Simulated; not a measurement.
# Ne in [Ne]: an all-electron calculation

Wanted: eigenvalues, radial structure and energy terms of neutral neon.

The numbers are computed with a radial shooting solver on a logarithmic mesh, Libxc functionals (non-relativistic Kohn-Sham, r2SCAN, spin-polarised, spherical densities, point nucleus), except any that are marked as measured or tabulated.

## (1) What is computed

```
element       : neon (Z = 10)
charge        : 0
electrons     : 10
configuration : [Ne]
```

Outer shells as boxes (Hund's rule):

Ne
```
[He] core
2s [↑↓]
2p [↑↓][↑↓][↑↓]
```

## (2) Self-consistent calculation

The run's settings:

```text
Z 10
configuration [Ne]
relativity non-relativistic
functional r2scan,r2scan
spin polarised
nucleus point
```

**Question.** What will this run give?

**Answer**, as computed:

| quantity | value |
| --- | --- |
| total energy | -128.93484 hartree |
| exchange-correlation share of it | 9.67 % |
| −T/E | 0.9977 |
| highest occupied level | 2p, -13.982 eV |
| most extended occupied level | 2p down, <r> = 0.974 bohr |
| radius at density 0.001 e/bohr³ | 2.94 bohr |
| maxima of the radial density | 2 |
| ionisation energy, NIST | 21.565 (exp.) eV |

What this shows: 2 principal shells are occupied and 2 maxima appear in the radial density. The ratio −T/E is 0.9977; for a non-relativistic Coulomb system it is 1 up to the kinetic part of correlation. The top level binds by 13.982 eV, 65 % of the NIST ionisation energy of 21.565 eV; the potential of a semilocal functional falls off too fast, so its top eigenvalue is too shallow. 

**Sources of the measured values.**

NIST reports: ionisation energy of Ne 21.5645 eV.

The run behind this needed 0.05 s of wall time on one thread (processor not recorded).
